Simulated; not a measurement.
# AlH7OSi3: single points with varied inputs, part 2 of 2

Gaussian basis; the settings change from run to run. The steps go on from the part before.

### Step 7. PBE0/def2-SVPD

Set apart from the defaults: D3(BJ) dispersion, high accuracy, the search for lower states set to off.

The input, in.yaml:

```yaml
crystal:
  periodic: [false, false, false]
  atoms:
    - {symbol: O, position_ang: [-2.150925, 1.707411, 1.465809]}
    - {symbol: Si, position_ang: [-0.678723, 0.948969, 1.566247]}
    - {symbol: Si, position_ang: [-0.667074, -1.352919, 1.365869]}
    - {symbol: Al, position_ang: [0.075953, -0.138478, -0.479670]}
    - {symbol: Si, position_ang: [1.233237, -0.310399, -2.639414]}
    - {symbol: H, position_ang: [-2.445555, 2.165978, 2.254022]}
    - {symbol: H, position_ang: [0.119476, 1.670742, 2.606952]}
    - {symbol: H, position_ang: [-0.695083, -2.619451, 2.168673]}
    - {symbol: H, position_ang: [0.865770, -1.069827, 1.055410]}
    - {symbol: H, position_ang: [2.198327, 0.805820, -2.842826]}
    - {symbol: H, position_ang: [0.242469, -0.266782, -3.751673]}
    - {symbol: H, position_ang: [1.979028, -1.596267, -2.735297]}
basis:
  gaussian: {orbitals: def2-SVPD}
hamiltonian: {xc: {name: PBE0}, dispersion: d3bj}
accuracy: high
scf: {lower_state_search: off}
```

Run with:

```bash
> dft run in.yaml --threads 4 --pin off --events-out ev --progress --plain --max-ram 10444MiB
```

The program printed:

```text
Functional definition: PBE0
  name "PBE0"
  cite "Adamo & Barone, J. Chem. Phys. 110, 6158 (1999) doi:10.1063/1.478522"
  cite "Perdew, Burke & Ernzerhof, Phys. Rev. Lett. 77, 3865 (1996) doi:10.1103/PhysRevLett.77.3865"
  parent pbe
  parameter a = 0.25
  parameter kappa = 0.804
  parameter beta = 0.06672455060314922
  exchange = (1 - a)*pbe_x(kappa = kappa, mu = beta*pi^2/3) + a*exact_x
  correlation = pbe_c(beta = beta)
these checks for a lower state are left out or cut short: stability, starts, cluster_reference, orbital_swaps, neighbouring_geometries, increment
3346 factors; integrals over basis functions are off by at most 1.1e-8 eV
mean field evaluation 1: about -32359.4008 eV, gradient 5.0e1 eV
mean field evaluation 2: about -32349.3453 eV, gradient 8.8e1 eV
mean field evaluation 4: about -32364.1824 eV, gradient 2.9e0 eV
mean field evaluation 8: about -32364.3479 eV, gradient 2.7e-1 eV
mean field evaluation 16: about -32364.3481 eV, gradient 5.5e-5 eV
mean field -32364.34812484 eV, -1189.3678562448 hartree, gradient 2.2e-8 eV, S^2 0.000000; 0 other end points of the search recorded, 0 dependent functions left out
reference -32364.34813019 eV, -1189.3678564413 hartree; 35, 35 occupied and 140, 140 virtual orbitals, 3346 factors
Total energy: -32364.62560382 eV, -1189.3780534093 hartree
Checks for a lower state left out: stability, starts, cluster_reference, orbital_swaps, neighbouring_geometries, increment
```

It took 38 s on 4 threads, shared host; peak memory 0.84 GiB.

### Step 8. PBE/def2-mTZVPP

Options: D3(BJ) with three-body dispersion.

in.yaml, as its differences from that of step 7:

```diff
@@ -16,5 +16,4 @@
 basis:
-  gaussian: {orbitals: def2-SVPD}
-hamiltonian: {xc: {name: PBE0}, dispersion: d3bj}
-accuracy: high
-scf: {lower_state_search: off}
+  gaussian: {orbitals: def2-mTZVPP}
+hamiltonian: {xc: {name: PBE}, dispersion: d3bjatm}
+output: {forces: true}
```

Same command.

The program printed:

```text
Functional definition: PBE
  name "PBE"
  cite "Perdew, Burke & Ernzerhof, Phys. Rev. Lett. 77, 3865 (1996) doi:10.1103/PhysRevLett.77.3865"
  parent pbe
  parameter kappa = 0.804
  parameter beta = 0.06672455060314922
  exchange = pbe_x(kappa = kappa, mu = beta*pi^2/3)
  correlation = pbe_c(beta = beta)
1520 factors; their error is unknown
mean field evaluation 1: about -32365.8376 eV, gradient 6.3e1 eV
mean field evaluation 2: about -32283.1466 eV, gradient 1.6e2 eV
mean field evaluation 4: about -32372.8878 eV, gradient 1.4e1 eV
mean field evaluation 8: about -32373.5590 eV, gradient 2.5e-1 eV
mean field evaluation 16: about -32373.5208 eV, gradient 2.1e-3 eV
mean field -32373.52078180 eV, -1189.7049451708 hartree, gradient 2.2e-5 eV, S^2 0.000000; 0 other end points of the search recorded, 0 dependent functions left out
the calculation of the forces begins
reference -32373.52084007 eV, -1189.7049473120 hartree; 35, 35 occupied and 127, 127 virtual orbitals, 1520 factors
Total energy: -32373.81395107 eV, -1189.7157189425 hartree
Atom 0 at    -2.150925     1.707411     1.465809 Å, force    -0.455335     0.026393    -0.535396 eV/Å
Atom 1 at    -0.678723     0.948969     1.566247 Å, force     0.541923    -0.136741     0.099251 eV/Å
Atom 2 at    -0.667074    -1.352919     1.365869 Å, force    -0.204540    -0.157373     0.055327 eV/Å
Atom 3 at     0.075953    -0.138478    -0.479670 Å, force     0.026213     0.065071    -0.249885 eV/Å
Atom 4 at     1.233237    -0.310399    -2.639414 Å, force    -0.019239     0.010353     0.076490 eV/Å
Atom 5 at    -2.445555     2.165978     2.254022 Å, force    -0.195128     0.299822     0.481597 eV/Å
Atom 6 at     0.119476     1.670742     2.606952 Å, force     0.088063     0.085232     0.116671 eV/Å
Atom 7 at    -0.695083    -2.619451     2.168673 Å, force     0.026848    -0.172451     0.099453 eV/Å
Atom 8 at     0.865770    -1.069827     1.055410 Å, force     0.110464    -0.001487     0.018214 eV/Å
Atom 9 at     2.198327     0.805820    -2.842826 Å, force     0.097701     0.103605    -0.031927 eV/Å
Atom 10 at     0.242469    -0.266782    -3.751673 Å, force    -0.093468     0.003631    -0.109404 eV/Å
Atom 11 at     1.979028    -1.596267    -2.735297 Å, force     0.076497    -0.126055    -0.020390 eV/Å
Dipole moment:    -0.011786     0.091209     0.167743 e Å
```

Run time: 14 s. Hardware: 4 threads, shared host.

Largest force 0.703 eV/Å, dipole 0.92 D.

### Step 9. PBEsol/def2-mTZVPP

Set apart from the defaults: atoms shaken by 0.03 Å, D3(BJ) dispersion.

The input, in.yaml:

```yaml
crystal:
  periodic: [false, false, false]
  atoms:
    - {symbol: O, position_ang: [-2.140803, 1.745648, 1.485426]}
    - {symbol: Si, position_ang: [-0.704419, 0.936897, 1.521051]}
    - {symbol: Si, position_ang: [-0.637704, -1.392045, 1.367652]}
    - {symbol: Al, position_ang: [0.068618, -0.128232, -0.483356]}
    - {symbol: Si, position_ang: [1.261895, -0.274666, -2.620195]}
    - {symbol: H, position_ang: [-2.435728, 2.171176, 2.245869]}
    - {symbol: H, position_ang: [0.146818, 1.628121, 2.616602]}
    - {symbol: H, position_ang: [-0.700455, -2.662695, 2.191769]}
    - {symbol: H, position_ang: [0.915294, -1.059825, 1.048669]}
    - {symbol: H, position_ang: [2.246323, 0.789923, -2.898606]}
    - {symbol: H, position_ang: [0.266662, -0.304125, -3.727907]}
    - {symbol: H, position_ang: [1.961207, -1.595767, -2.779608]}
basis:
  gaussian: {orbitals: def2-mTZVPP}
hamiltonian: {xc: {name: PBEsol}, dispersion: d3bj}
```

Launched as before.

The program printed:

```text
Functional definition: PBEsol
  name "PBEsol"
  cite "Perdew et al., Phys. Rev. Lett. 100, 136406 (2008) doi:10.1103/PhysRevLett.100.136406"
  cite "Perdew, Burke & Ernzerhof, Phys. Rev. Lett. 77, 3865 (1996) doi:10.1103/PhysRevLett.77.3865"
  parent pbesol
  exchange = pbesol_x
  correlation = pbesol_c
1520 factors; their error is unknown
mean field evaluation 1: about -32301.5871 eV, gradient 6.2e1 eV
mean field evaluation 2: about -32220.1230 eV, gradient 1.6e2 eV
mean field evaluation 4: about -32308.4178 eV, gradient 1.3e1 eV
mean field evaluation 8: about -32309.0680 eV, gradient 3.1e-1 eV
mean field evaluation 16: about -32309.0284 eV, gradient 5.3e-4 eV
mean field -32309.02836412 eV, -1187.3348925356 hartree, gradient 7.8e-5 eV, S^2 0.000000; 0 other end points of the search recorded, 0 dependent functions left out
reference -32309.02842232 eV, -1187.3348946742 hartree; 35, 35 occupied and 127, 127 virtual orbitals, 1520 factors
Total energy: -32309.17696009 eV, -1187.3403533364 hartree
```

Wall time 9.1 s (4 threads, shared host).

### Step 10. HSE06/6-31G*

Set apart from the defaults: multiplicity 3, restricted open-shell orbitals, coordinates scaled by 1.12, a point charge of 0.50 e beside it, D3(BJ) with three-body dispersion.

The input, in.yaml:

```yaml
crystal:
  periodic: [false, false, false]
  atoms:
    - {symbol: O, position_ang: [-2.409036, 1.912301, 1.641706]}
    - {symbol: Si, position_ang: [-0.760169, 1.062845, 1.754196]}
    - {symbol: Si, position_ang: [-0.747123, -1.515270, 1.529773]}
    - {symbol: Al, position_ang: [0.085067, -0.155095, -0.537230]}
    - {symbol: Si, position_ang: [1.381225, -0.347647, -2.956144]}
    - {symbol: H, position_ang: [-2.739021, 2.425895, 2.524504]}
    - {symbol: H, position_ang: [0.133813, 1.871232, 2.919786]}
    - {symbol: H, position_ang: [-0.778493, -2.933785, 2.428914]}
    - {symbol: H, position_ang: [0.969662, -1.198206, 1.182059]}
    - {symbol: H, position_ang: [2.462126, 0.902518, -3.183965]}
    - {symbol: H, position_ang: [0.271566, -0.298795, -4.201874]}
    - {symbol: H, position_ang: [2.216511, -1.787819, -3.063533]}
basis:
  gaussian: {orbitals: "6-31G*", point_charges: [{charge: 0.50, position_ang: [6.469, 0.346, -0.718]}]}
magnetization: {spin_polarized: false, initial_magnetization: 2}
hamiltonian: {xc: {name: HSE06}, dispersion: d3bjatm}
```

Same command.

The program printed:

```text
Functional definition: HSE06
  name "HSE06"
  cite "Heyd, Scuseria & Ernzerhof, J. Chem. Phys. 118, 8207 (2003) doi:10.1063/1.1564060"
  cite "Krukau, Vydrov, Izmaylov & Scuseria, J. Chem. Phys. 125, 224106 (2006) doi:10.1063/1.2404663"
  cite "Heyd & Scuseria, J. Chem. Phys. 120, 7274 (2004) doi:10.1063/1.1668634"
  cite "Ernzerhof & Perdew, J. Chem. Phys. 109, 3313 (1998) doi:10.1063/1.476928"
  cite "Perdew, Burke & Ernzerhof, Phys. Rev. Lett. 77, 3865 (1996) doi:10.1103/PhysRevLett.77.3865"
  parent pbe
  parameter a = 0.25
  parameter omega = 0.11/bohr
  # The whole range is PBE's own exchange, as in plane waves. The composition of these papers is wPBEh.
  exchange = pbe_x - a*pbe_x_sr(omega) + a*exact_x_sr(omega)
  correlation = pbe_c
1010 factors; integrals over basis functions are off by at most 7.9e-4 eV
166 factors; integrals over basis functions are off by at most 6.1e-7 eV
mean field evaluation 1: about -32362.6866 eV, gradient 4.6e1 eV
mean field evaluation 2: about -32362.6981 eV, gradient 4.6e1 eV
mean field evaluation 4: about -32365.3467 eV, gradient 2.0e1 eV
mean field evaluation 8: about -32367.1423 eV, gradient 2.5e0 eV
mean field evaluation 16: about -32367.2184 eV, gradient 4.5e-1 eV
mean field evaluation 32: about -32367.2201 eV, gradient 1.7e-4 eV
mean field evaluation 64: about -32367.1335 eV, gradient 9.5e-1 eV
mean field evaluation 96: about -32367.0475 eV, gradient 4.2e0 eV
mean field -32367.22006281 eV, -1189.4733980185 hartree, gradient 8.9e-6 eV, S^2 2.000000; 12 other end points of the search recorded, 0 dependent functions left out
reference -32367.22011942 eV, -1189.4734000990 hartree; 36, 34 occupied and 69, 71 virtual orbitals, 1010 factors
Total energy: -32367.50220319 eV, -1189.4837664864 hartree
```

Wall time 76 s (4 threads, shared host).

### Step 11. All runs side by side

| level | charge | multiplicity | geometry | functions | energy (eV) | time |
| --- | --- | --- | --- | --- | --- | --- |
| SPW92/aug-cc-pVDZ | 0 | 1 | relaxed, point charge | 194 | -32254.142 | 49 s |
| PBE/6-31G* | 1 | 2 | shaken, point charge | 105 | -32357.868 | 25 s |
| rPW86-PBE/pcseg-2 | 0 | 1 | relaxed | 264 | -32429.260 | 24 s |
| PBE/def2-TZVP | 0 | 1 | relaxed | 221 | -32430.756 | 56 s |
| revPBE/cc-pVDZ | 0 | 1 | relaxed | 121 | -32383.129 | 7 s |
| PBE0/def2-SVPD | 0 | 1 | relaxed | 175 | -32364.626 | 38 s |
| PBE/def2-mTZVPP | 0 | 1 | relaxed | 162 | -32373.814 | 14 s |
| PBEsol/def2-mTZVPP | 0 | 1 | shaken | 162 | -32309.177 | 9.1 s |
| HSE06/6-31G* | 0 | 3 | scaled, point charge | 105 | -32367.502 | 76 s |

### Step 12. Results

This closing draws on all 2 parts.

```
                                         quantity                value
                                             runs                    9
                                         quickest  revPBE/cc-pVDZ, 7 s
                                          slowest   HSE06/6-31G*, 76 s
spread of total energies, same state and geometry              66.1 eV
                  dipole, same state and geometry       0.92 to 0.99 D
```

What this shows: HSE06/6-31G* took 11 times as long as revPBE/cc-pVDZ. The jobs differ in tasks and options as well as level. The totals spread over 66 eV; they can't be compared across methods or bases. Some of these runs are scalar-relativistic and others not, which shifts the totals of all-electron atoms past neon by eV; core potentials, where a basis has them, take the core out of the total altogether. At the PBE0-D4/def2-TZVP geometry and in the same state, runs without warnings or point charges leave forces up to 0.70 eV/Å (PBE/def2-mTZVPP). At that geometry and state the dipole changes by 8 % between the lowest and highest value.
